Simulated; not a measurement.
# Zr3O: a frozen normal mode

The task, for Zr3O: freeze in mode 23 at growing amplitude.

The COD entry's cell or inner coordinates are ideal or old and differ from later refinements, so a difference from it is no clean test against experiment.

Method: DFT PBEsol, scalar-relativistic, plane waves, PAW.

1 further run of the same task is left out (set aside as unsound or not needed). Runs told in other sessions of the task aren't counted.

### 1 The starting structure

The structure is hexagonal, space group P6_322 (No. 182). The conventional cell has a = 5.583 Å, b = 5.583 Å, c = 5.156 Å, α = 90.00°, β = 90.00°, γ = 120.00°. Zr (site symmetry 2) is surrounded by 2 O at 2.25 Å. O (site symmetry 32) has 6 Zr at 2.25 Å in its first shell of neighbours.

Coordinates:

```xyz
8
Lattice="5.5834 0.0000 0.0000 -2.7917 4.8354 0.0000 0.0000 0.0000 5.1559" Properties=species:S:1:pos:R:3 pbc="T T T"
Zr    1.8950    0.0000    0.0000
Zr    0.9475    1.6411    2.5780
Zr   -0.9475    1.6411    0.0000
Zr    3.6884    0.0000    2.5780
Zr    1.8442    3.1943    0.0000
Zr   -1.8442    3.1943    2.5780
O     0.0000    3.2236    1.2890
O     2.7917    1.6118    3.8669
```

It is the result of an earlier relaxation at this level (volume 17.40 Å³/atom; gap on the mesh: none (metal)).

### 2 The reference cell

Reference values: F = -25900.1955 eV; pressure 0.03 GPa; largest force 0.023 eV/Å; gap on the mesh none (metal). It was computed beforehand with the settings of the runs below.

### 3 Next: a frozen normal mode

Mode 23 of the phonon run on this cell, counted from the lowest, is frozen in: each atom moves by x times its row below, so x is the largest displacement.

```
atom      ux      uy      uz
 Zr1   0.000   0.038  -0.037
 Zr2   0.030   0.014   0.018
 Zr3   0.030  -0.014   0.018
 Zr4   0.000  -0.038  -0.037
 Zr5  -0.030  -0.014   0.018
 Zr6  -0.030   0.014   0.018
  O7   1.000   0.000   0.000
  O8  -1.000   0.000   0.000
```

### 4 x = -0.300 Å

The input, input.yaml:

```yaml
crystal:
  lattice:
    - [5.5833920356, 0.0, 0.0]
    - [-2.7916960178, 4.8353593421, 0.0]
    - [0.0, 0.0, 5.1559330596]
  atoms:
    - { symbol: Zr, position: [0.3382268577, -0.002328858, 0.0021264209] }
    - { symbol: Zr, position: [0.3373837009, 0.3385481299, 0.4989367896] }
    - { symbol: Zr, position: [-0.001164429, 0.3402344435, -0.0010632104] }
    - { symbol: Zr, position: [0.6617731423, 0.002328858, 0.5021264209] }
    - { symbol: Zr, position: [0.6626162991, 0.6614518701, -0.0010632104] }
    - { symbol: Zr, position: [0.001164429, 0.6597655565, 0.4989367896] }
    - { symbol: O, position: [0.279602555, 0.6666666667, 0.25] }
    - { symbol: O, position: [0.720397445, 0.3333333333, 0.75] }
basis:
  ecutwfc: 420
kpoints:
  mp_grid: { grid: [12, 12, 8] }
hamiltonian:
  xc: pbesol
scf:
  occupations: { method: gaussian, width: 0.15 }
output:
  forces: true
  stress: true
  eigenvalues: true
```

Run with:

```bash
$ dft run input.yaml --threads 2 --pin off --max-ram 5120MiB --backend cpu --events-out ev --progress --plain --runs-dir out
```

The log of the run (excerpt; [...] marks lines left out):

```text
Warning: RAYON_NUM_THREADS=2 ignored (pool sized by the plan → 2); use --threads N
[...]
Pseudopotentials: kind: paw
Pseudopotential: Zr, paw, valence charge 12, recommended cutoff 420 eV (normal), Zr.paw
Pseudopotential: O, paw, valence charge 6, recommended cutoff 420 eV (normal), O.paw
Functional definition: PBEsol
[...]
Crystal: 8 atoms, lattice volume = 139.198 Å³
Basis set: ecut = 420 eV, 2765 PW (Γ), exchange–correlation on 80×80×72 points (8 copies of the dense FFT grid, shifted against one another)
Bands: 51, of which v1, the nominal top of the filled ones, is band 42 counted from 1 (41 counted from 0)
Symmetry: 2 space group operations
Space group: P21 (ITA 4), of the structure as read, at distance tolerance 5.2e-5 Å
k-points: 370 of 1152 (time reversal used)
[...]
SCF iter   1: F=—  HF=-25899.128995 eV  |F-HF|=—  |Δ(HF+E_count)|=         —  Δρ=7.35e-3  dr2=7.33e-2  ethr=1.77e-3  ⟨swp⟩=5.6  Hψ=73759  notcnv=0
[...]
SCF iter   8: F=-25899.111790 eV  HF=-25899.111790 eV  |F-HF|=2.30e-8  |Δ(HF+E_count)|=   8.31e-8  Δρ=3.66e-6  dr2=3.43e-8  ethr=1.19e-10  ⟨swp⟩=9.6  Hψ=64708  notcnv=0
[...]
SCF converged after 8 iterations
Free energy (F): -25899.111790 eV
[...]
E sigma→0 (E₀):  -25899.081529 eV
Entropy (-TS):   -0.060522 eV (-7.565 meV/atom)
Fermi energy:    15.133375 eV
[...]
--- Forces (eV/Å), atoms counted from 1 ---
  atom   1  Zr    -0.13670830     0.74146101    -0.70667231
  atom   2  Zr     0.18114439     0.05023965     0.08825724
  atom   3  Zr     1.31376969    -0.46633135     1.00086380
  atom   4  Zr     0.13670830    -0.74146101    -0.70667231
  atom   5  Zr    -0.18114439    -0.05023965     0.08825724
  atom   6  Zr    -1.31376969     0.46633135     1.00086380
  atom   7  O      3.52498493     0.21910477    -0.38245777
  atom   8  O     -3.52498493    -0.21910477    -0.38245777
[...]
--- Stress (GPa, compression-positive) ---
        4.788352       1.755876       0.000000
        1.755876       2.924042       0.000000
        0.000000       0.000000       5.614572
  P = ⅓ Tr σ = 4.4423 GPa (44.423 kbar)
--- Band table (eV; the first three rows and the last of 370) ---
[...]
```

It took 56 s on 2 threads of Intel Xeon 6975P-C (Granite Rapids), shared host; peak memory 1.8 GiB.

### 5 Point x = 0.225 Å

The input, input.yaml:

```yaml
crystal:
  lattice:
    - [5.5833920356, 0.0, 0.0]
    - [-2.7916960178, 4.8353593421, 0.0]
    - [0.0, 0.0, 5.1559330596]
  atoms:
    - { symbol: Zr, position: [0.3402646085, 0.0017466435, -0.0015948156] }
    - { symbol: Zr, position: [0.340896976, 0.3400236543, 0.5007974078] }
    - { symbol: Zr, position: [0.0008733218, 0.3387589191, 0.0007974078] }
    - { symbol: Zr, position: [0.6597353915, -0.0017466435, 0.4984051844] }
    - { symbol: Zr, position: [0.659103024, 0.6599763457, 0.0007974078] }
    - { symbol: Zr, position: [-0.0008733218, 0.6612410809, 0.5007974078] }
    - { symbol: O, position: [0.3736314171, 0.6666666667, 0.25] }
    - { symbol: O, position: [0.6263685829, 0.3333333333, 0.75] }
basis:
  ecutwfc: 420
kpoints:
  mp_grid: { grid: [12, 12, 8] }
hamiltonian:
  xc: pbesol
scf:
  occupations: { method: gaussian, width: 0.15 }
output:
  forces: true
  stress: true
  eigenvalues: true
```

Run with:

```bash
$ dft run input.yaml --threads 2 --pin off --max-ram 5120MiB --backend cpu --events-out ev --progress --plain --runs-dir out
```

The log of the run (excerpt; [...] marks lines left out):

```text
[...]
SCF converged after 8 iterations
Free energy (F): -25899.588581 eV
[...]
E sigma→0 (E₀):  -25899.557509 eV
Entropy (-TS):   -0.062143 eV (-7.768 meV/atom)
Fermi energy:    15.122595 eV
[...]
--- Forces (eV/Å), atoms counted from 1 ---
  atom   1  Zr    -0.07345029    -0.55618598     0.53636886
  atom   2  Zr    -0.81479374    -0.30911833    -0.58938792
  atom   3  Zr    -0.19732726     0.08339377    -0.10532454
  atom   4  Zr     0.07345029     0.55618598     0.53636886
  atom   5  Zr     0.81479374     0.30911833    -0.58938792
  atom   6  Zr     0.19732726    -0.08339377    -0.10532454
  atom   7  O     -2.62374772     0.12472321     0.15834600
  atom   8  O      2.62374772    -0.12472321     0.15834600
[...]
--- Stress (GPa, compression-positive) ---
        2.733996      -1.370723      -0.000000
       -1.370723       1.690643       0.000000
       -0.000000       0.000000       3.145485
  P = ⅓ Tr σ = 2.5234 GPa (25.234 kbar)
--- Band table (eV; the first three rows and the last of 370) ---
[...]
```

Run time: 56 s. Hardware: 2 threads of Intel Xeon 6975P-C (Granite Rapids), shared host; peak memory 1.8 GiB.

### 6 Point x = -0.150 Å

The input, input.yaml:

```yaml
crystal:
  lattice:
    - [5.5833920356, 0.0, 0.0]
    - [-2.7916960178, 4.8353593421, 0.0]
    - [0.0, 0.0, 5.1559330596]
  atoms:
    - { symbol: Zr, position: [0.3388090722, -0.001164429, 0.0010632104] }
    - { symbol: Zr, position: [0.3383874938, 0.3389697083, 0.4994683948] }
    - { symbol: Zr, position: [-0.0005822145, 0.3398128651, -0.0005316052] }
    - { symbol: Zr, position: [0.6611909278, 0.001164429, 0.5010632104] }
    - { symbol: Zr, position: [0.6616125062, 0.6610302917, -0.0005316052] }
    - { symbol: Zr, position: [0.0005822145, 0.6601871349, 0.4994683948] }
    - { symbol: O, position: [0.3064679441, 0.6666666667, 0.25] }
    - { symbol: O, position: [0.6935320559, 0.3333333333, 0.75] }
basis:
  ecutwfc: 420
kpoints:
  mp_grid: { grid: [12, 12, 8] }
hamiltonian:
  xc: pbesol
scf:
  occupations: { method: gaussian, width: 0.15 }
output:
  forces: true
  stress: true
  eigenvalues: true
```

Run with:

```bash
$ dft run input.yaml --threads 2 --pin off --max-ram 5120MiB --backend cpu --events-out ev --progress --plain --runs-dir out
```

The log of the run (excerpt; [...] marks lines left out):

```text
[...]
SCF converged after 8 iterations
Free energy (F): -25899.926561 eV
[...]
E sigma→0 (E₀):  -25899.894858 eV
Entropy (-TS):   -0.063404 eV (-7.926 meV/atom)
Fermi energy:    15.115099 eV
[...]
--- Forces (eV/Å), atoms counted from 1 ---
  atom   1  Zr    -0.02213116     0.37094477    -0.35996850
  atom   2  Zr     0.18255094     0.09193316     0.10039130
  atom   3  Zr     0.44119848    -0.17304989     0.30586462
  atom   4  Zr     0.02213116    -0.37094477    -0.35996850
  atom   5  Zr    -0.18255094    -0.09193316     0.10039130
  atom   6  Zr    -0.44119848     0.17304989     0.30586462
  atom   7  O      1.74066598     0.05584750    -0.04628830
  atom   8  O     -1.74066598    -0.05584750    -0.04628830
[...]
--- Stress (GPa, compression-positive) ---
        1.226995       0.938629      -0.000000
        0.938629       0.764716       0.000000
       -0.000000       0.000000       1.428339
  P = ⅓ Tr σ = 1.1400 GPa (11.400 kbar)
--- Band table (eV; the first three rows and the last of 370) ---
[...]
```

Wall time 59 s (2 threads of Intel Xeon 6975P-C (Granite Rapids), shared host); peak memory 1.8 GiB.

### 7 x = 0.075 Å

The input, input.yaml:

```yaml
crystal:
  lattice:
    - [5.5833920356, 0.0, 0.0]
    - [-2.7916960178, 4.8353593421, 0.0]
    - [0.0, 0.0, 5.1559330596]
  atoms:
    - { symbol: Zr, position: [0.339682394, 0.0005822145, -0.0005316052] }
    - { symbol: Zr, position: [0.3398931831, 0.3396020759, 0.5002658026] }
    - { symbol: Zr, position: [0.0002911073, 0.3391804975, 0.0002658026] }
    - { symbol: Zr, position: [0.660317606, -0.0005822145, 0.4994683948] }
    - { symbol: Zr, position: [0.6601068169, 0.6603979241, 0.0002658026] }
    - { symbol: Zr, position: [-0.0002911073, 0.6608195025, 0.5002658026] }
    - { symbol: O, position: [0.3467660279, 0.6666666667, 0.25] }
    - { symbol: O, position: [0.6532339721, 0.3333333333, 0.75] }
basis:
  ecutwfc: 420
kpoints:
  mp_grid: { grid: [12, 12, 8] }
hamiltonian:
  xc: pbesol
scf:
  occupations: { method: gaussian, width: 0.15 }
output:
  forces: true
  stress: true
  eigenvalues: true
```

Run with:

```bash
$ dft run input.yaml --threads 2 --pin off --max-ram 5120MiB --backend cpu --events-out ev --progress --plain --runs-dir out
```

The log of the run (excerpt; [...] marks lines left out):

```text
Warning: RAYON_NUM_THREADS=2 ignored (pool sized by the plan → 2); use --threads N
[...]
Pseudopotentials: kind: paw
Pseudopotential: Zr, paw, valence charge 12, recommended cutoff 420 eV (normal), Zr.paw
Pseudopotential: O, paw, valence charge 6, recommended cutoff 420 eV (normal), O.paw
Functional definition: PBEsol
[...]
Crystal: 8 atoms, lattice volume = 139.198 Å³
Basis set: ecut = 420 eV, 2765 PW (Γ), exchange–correlation on 80×80×72 points (8 copies of the dense FFT grid, shifted against one another)
Bands: 51, of which v1, the nominal top of the filled ones, is band 42 counted from 1 (41 counted from 0)
Symmetry: 2 space group operations
Space group: P21 (ITA 4), of the structure as read, at distance tolerance 5.2e-5 Å
k-points: 370 of 1152 (time reversal used)
[...]
SCF converged after 8 iterations
Free energy (F): -25900.128405 eV
[...]
E sigma→0 (E₀):  -25900.096382 eV
Entropy (-TS):   -0.064046 eV (-8.006 meV/atom)
Fermi energy:    15.110734 eV
[...]
--- Forces (eV/Å), atoms counted from 1 ---
  atom   1  Zr     0.01128415    -0.18556501     0.18055986
  atom   2  Zr    -0.17192663    -0.06236127    -0.11808673
  atom   3  Zr    -0.12488668     0.07141341    -0.06821259
  atom   4  Zr    -0.01128415     0.18556501     0.18055986
  atom   5  Zr     0.17192663     0.06236127    -0.11808673
  atom   6  Zr     0.12488668    -0.07141341    -0.06821259
  atom   7  O     -0.86802671     0.01402119     0.00573971
  atom   8  O      0.86802671    -0.01402119     0.00573971
[...]
--- Stress (GPa, compression-positive) ---
        0.306392      -0.476523      -0.000000
       -0.476523       0.190970       0.000000
       -0.000000       0.000000       0.417100
  P = ⅓ Tr σ = 0.3048 GPa (3.048 kbar)
--- Band table (eV; the first three rows and the last of 370) ---
[...]
```

It took 58 s on 2 threads of Intel Xeon 6975P-C (Granite Rapids), shared host; peak memory 1.8 GiB.

(Continued in part 2 of 2.)
